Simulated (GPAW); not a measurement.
A run of GPAW 26.7.0 is set up as follows.

The input run.py:

```python
from ase import Atoms
from ase.filters import FrechetCellFilter
from ase.io import write
from ase.optimize import BFGS
from ase.units import GPa
from gpaw import GPAW, PW, setup_paths

setup_paths.insert(0, '.')

atoms = Atoms(['Ag', 'Rh'],
              cell=[[2.7775881998, 0.0, 0.0],
                    [-1.3887940999, 2.4054619423, 0.0],
                    [0.0, 0.0, 4.808602]],
              scaled_positions=[[0.0, 0.0, 0.5],
                                [0.6666666667, 0.3333333333, 0.0]],
              pbc=True)

calc = GPAW(mode=PW(600),
            xc='PBEsol',
            kpts={'size': (8, 8, 4), 'gamma': True},
            occupations={'name': 'fermi-dirac', 'width': 0.05},
            nbands=29,
            convergence={'density': 1e-05, 'forces': 0.0001},
            maxiter=150,
            txt='gpaw.txt')
atoms.calc = calc
opt = BFGS(FrechetCellFilter(atoms, scalar_pressure=2 * GPa), trajectory='relax.traj', logfile='-')
done = opt.run(fmax=0.02, steps=60)
calc.write('gs.gpw')
write('result.traj', atoms)
print('Converged:', done)
print('Cell:', atoms.cell.cellpar().round(4))
print('Volume:', round(atoms.get_volume(), 4))
print(atoms.get_scaled_positions().round(5))
```

Potentials or basis: PAW data sets generated in the run's folder for this functional, pw.

Launch:

```sh
$ gpaw-setup -f PBEsol Ag Rh
$ OMP_NUM_THREADS=1 python run.py
```

(1) Predict the relaxed cell.

(2) Estimate the band gap on the k mesh.

Results:

(1) a = 2.725 Å, b = 2.725 Å, c = 4.647 Å, α = 90.00°, β = 90.00°, γ = 120.00°.

(2) none (metal or under the smearing width).

Caveat: the real-space grid changes only in steps as the cell moves.

Timing: the PBEsol cell relaxation behind this (2 atoms in its input) needed 85 s of wall time on one thread of Arm Neoverse V2. The host was shared, so the time is rough.
